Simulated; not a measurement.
**C5H3F5: a spread of methods and bases**

Aim: run C5H3F5 under a spread of inputs, and see what each costs and gives.

Program: an electronic-structure code, Gaussian basis. Level of theory: the settings change from run to run. These are calculated values, not measurements.

## 1. The geometry

The geometry comes from an earlier relaxation with PBE0-D4 in a triple-zeta def2 set; it is a stationary point, not always the lowest conformer.

SMILES `FC1=C(F)C(F)(F)C(F)C1`, 13 atoms, charge 0, spin multiplicity 1.

Atoms are counted from 1 here; the program's logs count them from 0.

Bond lengths: F1–C2 1.319 Å, C2–C3 1.327 Å, C2–C10 1.486 Å, C3–F4 1.318 Å, C3–C5 1.486 Å, C5–F6 1.365 Å, C5–F7 1.344 Å, C5–C8 1.547 Å, C8–F9 1.370 Å, C8–C10 1.531 Å, C8–H11 1.091 Å, C10–H12 1.092 Å, C10–H13 1.094 Å. Angles: F1–C2–C3 125.6°, F1–C2–C10 120.5°, C3–C2–C10 113.9°, C2–C3–F4 127.7°, C2–C3–C5 110.8°, F4–C3–C5 121.5°, C3–C5–F6 111.2°, C3–C5–F7 113.2°, C3–C5–C8 104.1°, F6–C5–F7 106.4°, F6–C5–C8 109.6°, F7–C5–C8 112.4°, C5–C8–F9 109.4°, C5–C8–C10 105.9°, C5–C8–H11 109.8°, F9–C8–C10 109.6°, F9–C8–H11 108.4°, C10–C8–H11 113.7° and more.

## 2. B3LYP/cc-pVTZ

Options: charge +1, multiplicity 2, restricted open-shell orbitals, density fitting with cc-pVTZ-jkfit, D4 dispersion.

The input, in.yaml:

```yaml
crystal:
  periodic: [false, false, false]
  atoms:
    - {symbol: F, position_ang: [-2.173367, 0.795250, -1.297631]}
    - {symbol: C, position_ang: [-1.131751, 0.397075, -0.593826]}
    - {symbol: C, position_ang: [-1.101820, 0.246347, 0.723940]}
    - {symbol: F, position_ang: [-2.079225, 0.462322, 1.581684]}
    - {symbol: C, position_ang: [0.214918, -0.282957, 1.165297]}
    - {symbol: F, position_ang: [0.116902, -1.585294, 1.561007]}
    - {symbol: F, position_ang: [0.735300, 0.391170, 2.204744]}
    - {symbol: C, position_ang: [1.100710, -0.191339, -0.099739]}
    - {symbol: F, position_ang: [1.941427, 0.884410, 0.010686]}
    - {symbol: C, position_ang: [0.138152, 0.026533, -1.269849]}
    - {symbol: H, position_ang: [1.707438, -1.093904, -0.191991]}
    - {symbol: H, position_ang: [0.515438, 0.823619, -1.914661]}
    - {symbol: H, position_ang: [0.015876, -0.873221, -1.879650]}
basis:
  gaussian: {orbitals: cc-pVTZ, fitting: {mean_field: cc-pVTZ-jkfit}}
total_charge: 1
magnetization: {spin_polarized: false, initial_magnetization: 1}
hamiltonian: {xc: {name: B3LYP}, dispersion: d4}
output: {forces: true}
```

The run is started by

```sh
$ dft run in.yaml --threads 4 --pin off --events-out ev --progress --plain --max-ram 66560MiB --backend cuda --devices 0, --max-vram 37GiB
```

The log of the run, cut to the lines that bear on the results:

```text
Functional definition: B3LYP
  name "B3LYP"
  cite "Stephens, Devlin, Chabalowski & Frisch, J. Phys. Chem. 98, 11623 (1994) doi:10.1021/j100096a001"
  cite "Becke, Phys. Rev. A 38, 3098 (1988) doi:10.1103/PhysRevA.38.3098"
  cite "Lee, Yang & Parr, Phys. Rev. B 37, 785 (1988) doi:10.1103/PhysRevB.37.785"
  cite "Vosko, Wilk & Nusair, Can. J. Phys. 58, 1200 (1980) doi:10.1139/p80-159"
[...]
880 factors; integrals over basis functions are off by at most 8.3e-1 eV
[...]
mean field -18813.73353935 eV, -691.3919551647 hartree, gradient 7.4e-6 eV, S^2 0.750000; 3 other end points of the search recorded, 0 dependent functions left out
[...]
reference -18813.73374981 eV, -691.3919628986 hartree; 39, 38 occupied and 303, 304 virtual orbitals, 880 factors
Total energy: -18814.21527550 eV, -691.4096586416 hartree
Atom 0 at    -2.173367     0.795250    -1.297631 Å, force     1.243609    -0.483638     1.351947 eV/Å
Atom 1 at    -1.131751     0.397075    -0.593826 Å, force    -1.224462     0.928446    -6.098054 eV/Å
Atom 2 at    -1.101820     0.246347     0.723940 Å, force    -2.059934    -0.130675     5.625133 eV/Å
Atom 3 at    -2.079225     0.462322     1.581684 Å, force     1.373762    -0.208143    -1.604966 eV/Å
Atom 4 at     0.214918    -0.282957     1.165297 Å, force     1.934168    -0.798708     1.326897 eV/Å
Atom 5 at     0.116902    -1.585294     1.561007 Å, force    -0.584218     0.382192    -0.455347 eV/Å
Atom 6 at     0.735300     0.391170     2.204744 Å, force    -0.525285     0.172613    -0.478098 eV/Å
Atom 7 at     1.100710    -0.191339    -0.099739 Å, force     0.880874    -0.134558     0.030979 eV/Å
Atom 8 at     1.941427     0.884410     0.010686 Å, force    -0.262840    -0.002568    -0.044965 eV/Å
Atom 9 at     0.138152     0.026533    -1.269849 Å, force    -0.292941     0.171106     0.730179 eV/Å
Atom 10 at     1.707438    -1.093904    -0.191991 Å, force    -0.135990     0.042499     0.020688 eV/Å
Atom 11 at     0.515438     0.823619    -1.914661 Å, force    -0.168064     0.080644    -0.231314 eV/Å
Atom 12 at     0.015876    -0.873221    -1.879650 Å, force    -0.178679    -0.019210    -0.173080 eV/Å
Dipole moment:    -0.391919    -0.121966    -0.931362 e Å
```

Wall time 15 s (1 × H100 (card shared with other runs) with 4 threads of AMD EPYC 7R13, shared host).

Largest force 6.289 eV/Å.

## 3. PBEsol/def2-TZVP

Options: relativity set to scalar.

in.yaml: that of step 2 with these lines changed.

```diff
@@ -17,6 +17,4 @@
 basis:
-  gaussian: {orbitals: cc-pVTZ, fitting: {mean_field: cc-pVTZ-jkfit}}
-total_charge: 1
-magnetization: {spin_polarized: false, initial_magnetization: 1}
-hamiltonian: {xc: {name: B3LYP}, dispersion: d4}
+  gaussian: {orbitals: def2-TZVP}
+hamiltonian: {xc: {name: PBEsol}, pseudopotentials: {relativity: scalar}}
 output: {forces: true}
```

The command is unchanged.

The log of the run, cut to the lines that bear on the results:

```text
Functional definition: PBEsol
  name "PBEsol"
  cite "Perdew et al., Phys. Rev. Lett. 100, 136406 (2008) doi:10.1103/PhysRevLett.100.136406"
  cite "Perdew, Burke & Ernzerhof, Phys. Rev. Lett. 77, 3865 (1996) doi:10.1103/PhysRevLett.77.3865"
  parent pbesol
[...]
1812 factors; their error is unknown
[...]
mean field -18757.68820682 eV, -689.3323271829 hartree, gradient 1.0e-5 eV, S^2 0.000000; 0 other end points of the search recorded, 0 dependent functions left out
[...]
reference -18757.68823949 eV, -689.3323283836 hartree; 39, 39 occupied and 289, 289 virtual orbitals, 1812 factors
Total energy: -18757.68823949 eV, -689.3323283836 hartree
Relativity: scalar
Atom 0 at    -2.173367     0.795250    -1.297631 Å, force    -0.347663     0.128830    -0.232237 eV/Å
Atom 1 at    -1.131751     0.397075    -0.593826 Å, force     0.233456    -0.007732    -0.471468 eV/Å
[...]
Atom 3 at    -2.079225     0.462322     1.581684 Å, force    -0.301956     0.071861     0.262479 eV/Å
Atom 4 at     0.214918    -0.282957     1.165297 Å, force    -0.164986     0.130921    -0.300777 eV/Å
Atom 5 at     0.116902    -1.585294     1.561007 Å, force    -0.034704    -0.508777     0.138746 eV/Å
Atom 6 at     0.735300     0.391170     2.204744 Å, force     0.212947     0.274416     0.373600 eV/Å
Atom 7 at     1.100710    -0.191339    -0.099739 Å, force    -0.251742     0.089273    -0.068816 eV/Å
Atom 8 at     1.941427     0.884410     0.010686 Å, force     0.247222     0.310488     0.034352 eV/Å
Atom 9 at     0.138152     0.026533    -1.269849 Å, force    -0.112094    -0.004938     0.282822 eV/Å
Atom 10 at     1.707438    -1.093904    -0.191991 Å, force     0.210448    -0.353222    -0.027178 eV/Å
Atom 11 at     0.515438     0.823619    -1.914661 Å, force     0.141416     0.255308    -0.212382 eV/Å
Atom 12 at     0.015876    -0.873221    -1.879650 Å, force    -0.028637    -0.285707    -0.211883 eV/Å
Dipole moment:     0.079031    -0.181557    -0.541012 e Å
```

Wall time 7.5 s (1 × H100 (card shared with other runs) with 4 threads of AMD EPYC 7R13, shared host).

Largest force 0.528 eV/Å, dipole 2.77 D.

## 4. LC-wPBE/6-31++G**

This run has atoms shaken by 0.15 Å, a grid of angular degree 11.

The input, in.yaml:

```yaml
crystal:
  periodic: [false, false, false]
  atoms:
    - {symbol: F, position_ang: [-2.035031, 0.563615, -1.254649]}
    - {symbol: C, position_ang: [-1.024179, 0.548697, -0.509294]}
    - {symbol: C, position_ang: [-1.213634, 0.400065, 0.573058]}
    - {symbol: F, position_ang: [-1.919946, 0.529472, 1.364881]}
    - {symbol: C, position_ang: [0.132614, -0.363088, 1.227371]}
    - {symbol: F, position_ang: [0.064683, -1.655573, 1.408987]}
    - {symbol: F, position_ang: [0.774421, 0.439786, 2.311910]}
    - {symbol: C, position_ang: [1.097971, -0.376382, -0.022501]}
    - {symbol: F, position_ang: [1.817043, 0.929429, 0.096865]}
    - {symbol: C, position_ang: [0.244034, 0.041230, -1.589128]}
    - {symbol: H, position_ang: [1.795468, -0.886102, -0.260543]}
    - {symbol: H, position_ang: [0.715878, 0.845918, -1.957807]}
    - {symbol: H, position_ang: [0.083503, -0.710237, -1.728068]}
basis:
  gaussian: {orbitals: "6-31++G**", final_grid: {core_spheres: 5, valence_spheres: 4, degree: 11}}
hamiltonian: {xc: {name: LC-wPBE}}
output: {forces: true}
```

The run is started by

```sh
$ dft run in.yaml --threads 4 --pin off --events-out ev --progress --plain --max-ram 66560MiB --backend cpu
```

The log of the run, cut to the lines that bear on the results:

```text
Functional definition: LC-wPBE
  name "LC-wPBE"
  cite "Vydrov & Scuseria, J. Chem. Phys. 125, 234109 (2006) doi:10.1063/1.2409292"
  cite "Heyd & Scuseria, J. Chem. Phys. 120, 7274 (2004) doi:10.1063/1.1668634"
  cite "Ernzerhof & Perdew, J. Chem. Phys. 109, 3313 (1998) doi:10.1063/1.476928"
  cite "Perdew, Burke & Ernzerhof, Phys. Rev. Lett. 77, 3865 (1996) doi:10.1103/PhysRevLett.77.3865"
  parent pbe
[...]
1898 factors; their error is unknown
666 factors; integrals over basis functions are off by at most 2.4e-5 eV
[...]
mean field -18792.02975373 eV, -690.5943557545 hartree, gradient 1.9e-5 eV, S^2 0.000000; 0 other end points of the search recorded, 0 dependent functions left out
[...]
reference -18792.02975375 eV, -690.5943557550 hartree; 39, 39 occupied and 169, 169 virtual orbitals, 1898 factors
Total energy: -18792.02975375 eV, -690.5943557550 hartree
[...]
Atom 3 at    -1.919946     0.529472     1.364881 Å, force   -20.835667     4.074103    19.153746 eV/Å
Atom 4 at     0.132614    -0.363088     1.227371 Å, force     3.756133     3.989200    -4.069803 eV/Å
Atom 5 at     0.064683    -1.655573     1.408987 Å, force    -1.524532    -1.818376     2.589952 eV/Å
Atom 6 at     0.774421     0.439786     2.311910 Å, force    -2.131316    -2.838418    -1.942803 eV/Å
Atom 7 at     1.097971    -0.376382    -0.022501 Å, force    -8.122817    13.664422     0.047382 eV/Å
Atom 8 at     1.817043     0.929429     0.096865 Å, force    -0.555897    -1.494071    -0.011141 eV/Å
Atom 9 at     0.244034     0.041230    -1.589128 Å, force     3.295885    23.915335    17.145129 eV/Å
Atom 10 at     1.795468    -0.886102    -0.260543 Å, force     8.968135    -8.408096    -1.953805 eV/Å
Atom 11 at     0.715878     0.845918    -1.957807 Å, force     1.740187     2.260726    -2.014013 eV/Å
Atom 12 at     0.083503    -0.710237    -1.728068 Å, force    -6.417279   -26.942121    -7.687677 eV/Å
Dipole moment:    -0.259418    -0.359884    -0.388501 e Å
```

Wall time 2.8 s (4 threads of AMD EPYC 7R13, shared host).

Largest force 29.610 eV/Å, dipole 2.83 D.

## 5. r2SCAN0/x2c-TZVPPall

Options: unrestricted orbitals, finite nuclei, a point charge of 2.00 e beside it, D3(BJ) dispersion, high accuracy.

The input, in.yaml:

```yaml
crystal:
  periodic: [false, false, false]
  atoms:
    - {symbol: F, position_ang: [-2.173367, 0.795250, -1.297631]}
    - {symbol: C, position_ang: [-1.131751, 0.397075, -0.593826]}
    - {symbol: C, position_ang: [-1.101820, 0.246347, 0.723940]}
    - {symbol: F, position_ang: [-2.079225, 0.462322, 1.581684]}
    - {symbol: C, position_ang: [0.214918, -0.282957, 1.165297]}
    - {symbol: F, position_ang: [0.116902, -1.585294, 1.561007]}
    - {symbol: F, position_ang: [0.735300, 0.391170, 2.204744]}
    - {symbol: C, position_ang: [1.100710, -0.191339, -0.099739]}
    - {symbol: F, position_ang: [1.941427, 0.884410, 0.010686]}
    - {symbol: C, position_ang: [0.138152, 0.026533, -1.269849]}
    - {symbol: H, position_ang: [1.707438, -1.093904, -0.191991]}
    - {symbol: H, position_ang: [0.515438, 0.823619, -1.914661]}
    - {symbol: H, position_ang: [0.015876, -0.873221, -1.879650]}
basis:
  gaussian: {orbitals: x2c-TZVPPall, nuclear_model: gaussian, point_charges: [{charge: 2.00, position_ang: [5.156, -0.523, -0.064]}]}
magnetization: {spin_polarized: true, initial_magnetization: 0}
hamiltonian: {xc: {name: r2SCAN0}, dispersion: d3bj}
accuracy: high
```

The run is started by

```sh
$ dft run in.yaml --threads 4 --pin off --events-out ev --progress --plain --max-ram 66560MiB --backend cuda --devices 0, --max-vram 37GiB
```

The log of the run, cut to the lines that bear on the results:

```text
Warning: the engine holds no damping parameters fitted to this dispersion correction and functional, so the run takes those fitted to r2scan0 beside the three-body term, which d3bj leaves out (hamiltonian.dispersion, under Limitations)
Functional definition: r2SCAN0
  name "r2SCAN0"
  cite "Bursch, Neugebauer, Ehlert & Grimme, J. Chem. Phys. 156, 134105 (2022) doi:10.1063/5.0086040"
  cite "Furness, Kaplan, Ning, Perdew & Sun, J. Phys. Chem. Lett. 11, 8208 (2020) doi:10.1021/acs.jpclett.0c02405"
  cite "Furness, Kaplan, Ning, Perdew & Sun, J. Phys. Chem. Lett. 11, 9248 (2020) doi:10.1021/acs.jpclett.0c03077"
  parent r2scan
[...]
6222 factors; integrals over basis functions are off by at most 5.3e-8 eV
[...]
mean field -18828.46321254 eV, -691.9332606700 hartree, gradient 9.2e-8 eV, S^2 0.000000; 0 other end points of the search recorded, 0 dependent functions left out
reference -18828.46321410 eV, -691.9332607274 hartree; 39, 39 occupied and 313, 313 virtual orbitals, 6222 factors
Total energy: -18828.56054625 eV, -691.9368376178 hartree
Relativity: scalar
```

It took 14 s on 1 × H100 (card shared with other runs) with 4 threads of AMD EPYC 7R13, shared host; peak host memory 1.7 GiB.

⟨S²⟩ 0.000.

## 6. wB97X/def2-TZVPP

Options: the search for lower states set to full.

in.yaml: that of step 5 with these lines changed.

```diff
@@ -17,5 +17,5 @@
 basis:
-  gaussian: {orbitals: x2c-TZVPPall, nuclear_model: gaussian, point_charges: [{charge: 2.00, position_ang: [5.156, -0.523, -0.064]}]}
-magnetization: {spin_polarized: true, initial_magnetization: 0}
-hamiltonian: {xc: {name: r2SCAN0}, dispersion: d3bj}
-accuracy: high
+  gaussian: {orbitals: def2-TZVPP}
+hamiltonian: {xc: {name: wB97X}}
+scf: {lower_state_search: full}
+output: {forces: true}
```

Same command.

The log of the run, cut to the lines that bear on the results:

```text
Functional definition: wB97X
  name "wB97X"
  cite "Chai & Head-Gordon, J. Chem. Phys. 128, 084106 (2008) doi:10.1063/1.2834918"
  cite "Becke, J. Chem. Phys. 107, 8554 (1997) doi:10.1063/1.475007"
[...]
  # The coefficients of nought are those of the uniform gas.
[...]
      + exact_x_lr(omega)
[...]
      + integral(e_c_pw_opposite_spin*poly(b97_u_opposite, 1, cos1, cos2, cos3, cos4))
1857 factors; their error is unknown
393 factors; integrals over basis functions are off by at most 4.8e-6 eV
[...]
mean field -18820.84130618 eV, -691.6531607778 hartree, gradient 7.0e-5 eV, S^2 0.000000; 0 other end points of the search recorded, 0 dependent functions left out
[...]
reference -18820.84127887 eV, -691.6531597739 hartree; 39, 39 occupied and 313, 313 virtual orbitals, 1857 factors
Total energy: -18820.84127887 eV, -691.6531597739 hartree
[...]
Atom 3 at    -2.079225     0.462322     1.581684 Å, force    -0.167962     0.033678     0.163479 eV/Å
Atom 4 at     0.214918    -0.282957     1.165297 Å, force     0.052726     0.017213    -0.067586 eV/Å
Atom 5 at     0.116902    -1.585294     1.561007 Å, force    -0.022302    -0.141430     0.029993 eV/Å
Atom 6 at     0.735300     0.391170     2.204744 Å, force     0.059113     0.091747     0.127102 eV/Å
Atom 7 at     1.100710    -0.191339    -0.099739 Å, force     0.010610    -0.245857    -0.030457 eV/Å
Atom 8 at     1.941427     0.884410     0.010686 Å, force     0.112278     0.156240     0.020048 eV/Å
Atom 9 at     0.138152     0.026533    -1.269849 Å, force     0.129799    -0.037625    -0.246129 eV/Å
Atom 10 at     1.707438    -1.093904    -0.191991 Å, force    -0.024221     0.055721     0.010982 eV/Å
Atom 11 at     0.515438     0.823619    -1.914661 Å, force    -0.031487    -0.048752     0.052290 eV/Å
Atom 12 at     0.015876    -0.873221    -1.879650 Å, force     0.000072     0.063742     0.055503 eV/Å
Dipole moment:     0.107954    -0.208802    -0.584924 e Å
```

It took 7.5 s on 1 × H100 (card shared with other runs) with 4 threads of AMD EPYC 7R13, shared host; peak host memory 0.98 GiB.

Largest force 0.402 eV/Å, dipole 3.03 D.

## 7. B2PLYP/6-31++G**

in.yaml: that of step 6 with these lines changed.

```diff
@@ -17,5 +17,4 @@
 basis:
-  gaussian: {orbitals: def2-TZVPP}
-hamiltonian: {xc: {name: wB97X}}
-scf: {lower_state_search: full}
+  gaussian: {orbitals: "6-31++G**"}
+hamiltonian: {xc: {name: B2PLYP}}
 output: {forces: true}
```

The run is started by

```sh
$ dft run in.yaml --threads 4 --pin off --events-out ev --progress --plain --max-ram 66560MiB --backend cpu
```

The log of the run, cut to the lines that bear on the results:

```text
Functional definition: B2PLYP
  name "B2PLYP"
  cite "Grimme, J. Chem. Phys. 124, 034108 (2006) doi:10.1063/1.2148954"
  cite "Becke, Phys. Rev. A 38, 3098 (1988) doi:10.1103/PhysRevA.38.3098"
  cite "Lee, Yang & Parr, Phys. Rev. B 37, 785 (1988) doi:10.1103/PhysRevB.37.785"
[...]
1771 factors; integrals over basis functions are off by at most 1.2e-3 eV
[...]
mean field -18788.51383784 eV, -690.4651482284 hartree, gradient 4.7e-6 eV, S^2 0.000000; 0 other end points of the search recorded, 0 dependent functions left out
10 core orbitals not correlated: weight in the atoms' cores, before any rotation towards them, 1.000 or more for the frozen orbitals, at most 0.000 for the correlated occupied ones
reference -18788.51406533 eV, -690.4651565887 hartree; 29, 29 occupied and 169, 169 virtual orbitals, 1771 factors
second order -50.58964731 eV of doubles, -0.00000000 eV of singles
[...]
Atom 3 at    -2.079225     0.462322     1.581684 Å, force    -0.674966     0.142380     0.595711 eV/Å
Atom 4 at     0.214918    -0.282957     1.165297 Å, force    -0.156093     0.285283    -0.570251 eV/Å
Atom 5 at     0.116902    -1.585294     1.561007 Å, force    -0.063921    -0.734326     0.181841 eV/Å
Atom 6 at     0.735300     0.391170     2.204744 Å, force     0.295464     0.401545     0.603797 eV/Å
Atom 7 at     1.100710    -0.191339    -0.099739 Å, force    -0.136554    -0.751357    -0.041296 eV/Å
Atom 8 at     1.941427     0.884410     0.010686 Å, force     0.450913     0.611086     0.074616 eV/Å
Atom 9 at     0.138152     0.026533    -1.269849 Å, force     0.112526    -0.023334    -0.392183 eV/Å
Atom 10 at     1.707438    -1.093904    -0.191991 Å, force     0.012553     0.039585     0.007441 eV/Å
Atom 11 at     0.515438     0.823619    -1.914661 Å, force    -0.003249    -0.002990     0.000271 eV/Å
Atom 12 at     0.015876    -0.873221    -1.879650 Å, force     0.002546    -0.005244     0.009857 eV/Å
Dipole moment:     0.118796    -0.227146    -0.611146 e Å
```

Run time: 16 s. Hardware: 4 threads of AMD EPYC 7R13, shared host.

Largest force 0.930 eV/Å, dipole 3.18 D.

## 8. wPBEh/cc-pVDZ

Set apart from the defaults: atoms shaken by 0.15 Å.

The input, in.yaml:

```yaml
crystal:
  periodic: [false, false, false]
  atoms:
    - {symbol: F, position_ang: [-2.462453, 1.026705, -1.351076]}
    - {symbol: C, position_ang: [-1.138614, 0.342517, -0.653340]}
    - {symbol: C, position_ang: [-1.462012, 0.340215, 0.579779]}
    - {symbol: F, position_ang: [-2.268259, 0.685462, 1.794797]}
    - {symbol: C, position_ang: [0.021900, -0.298989, 1.284667]}
    - {symbol: F, position_ang: [0.011906, -1.798128, 1.624451]}
    - {symbol: F, position_ang: [0.670535, 0.231076, 2.390370]}
    - {symbol: C, position_ang: [1.031576, -0.264106, -0.233392]}
    - {symbol: F, position_ang: [1.925282, 0.874375, 0.016836]}
    - {symbol: C, position_ang: [-0.002743, 0.149593, -1.194983]}
    - {symbol: H, position_ang: [1.638121, -1.321383, -0.082054]}
    - {symbol: H, position_ang: [0.290841, 0.942223, -1.797194]}
    - {symbol: H, position_ang: [-0.083558, -1.045753, -1.914241]}
basis:
  gaussian: {orbitals: cc-pVDZ}
hamiltonian: {xc: {name: wPBEh}}
output: {forces: true}
```

Launched as before.

The log of the run, cut to the lines that bear on the results:

```text
Functional definition: wPBEh
  name "wPBEh"
  cite "Heyd, Scuseria & Ernzerhof, J. Chem. Phys. 118, 8207 (2003) doi:10.1063/1.1564060"
  cite "Krukau, Vydrov, Izmaylov & Scuseria, J. Chem. Phys. 125, 224106 (2006) doi:10.1063/1.2404663"
  cite "Heyd & Scuseria, J. Chem. Phys. 120, 7274 (2004) doi:10.1063/1.1668634"
  cite "Ernzerhof & Perdew, J. Chem. Phys. 109, 3313 (1998) doi:10.1063/1.476928"
  cite "Perdew, Burke & Ernzerhof, Phys. Rev. Lett. 77, 3865 (1996) doi:10.1103/PhysRevLett.77.3865"
  parent pbe
[...]
1431 factors; integrals over basis functions are off by at most 1.3e-3 eV
118 factors; integrals over basis functions are off by at most 2.3e-7 eV
[...]
mean field -18793.25744820 eV, -690.6394726940 hartree, gradient 5.5e-5 eV, S^2 0.000000; 0 other end points of the search recorded, 0 dependent functions left out
[...]
Atom 3 at    -2.268259     0.685462     1.794797 Å, force     1.323371    -0.740635    -5.086650 eV/Å
Atom 4 at     0.021900    -0.298989     1.284667 Å, force     1.530436    -2.425222    -1.658047 eV/Å
Atom 5 at     0.011906    -1.798128     1.624451 Å, force    -0.691770     3.794108    -1.000941 eV/Å
Atom 6 at     0.670535     0.231076     2.390370 Å, force    -1.945832    -0.399668    -2.415022 eV/Å
Atom 7 at     1.031576    -0.264106    -0.233392 Å, force     1.578614     0.366308     6.838253 eV/Å
Atom 8 at     1.925282     0.874375     0.016836 Å, force    -1.348636    -2.245848    -0.845820 eV/Å
Atom 9 at    -0.002743     0.149593    -1.194983 Å, force     7.357121    -7.756557    -6.845535 eV/Å
Atom 10 at     1.638121    -1.321383    -0.082054 Å, force    -1.537890     2.812924    -1.317567 eV/Å
Atom 11 at     0.290841     0.942223    -1.797194 Å, force     0.952698     1.569281    -1.841724 eV/Å
Atom 12 at    -0.083558    -1.045753    -1.914241 Å, force     0.095902     3.636976     1.265265 eV/Å
Dipole moment:     0.299609    -0.195461    -0.574438 e Å
```

Wall time 3.2 s (4 threads of AMD EPYC 7R13, shared host).

Largest force 14.992 eV/Å, dipole 3.25 D.

(Part 1 of 2 ends here.)
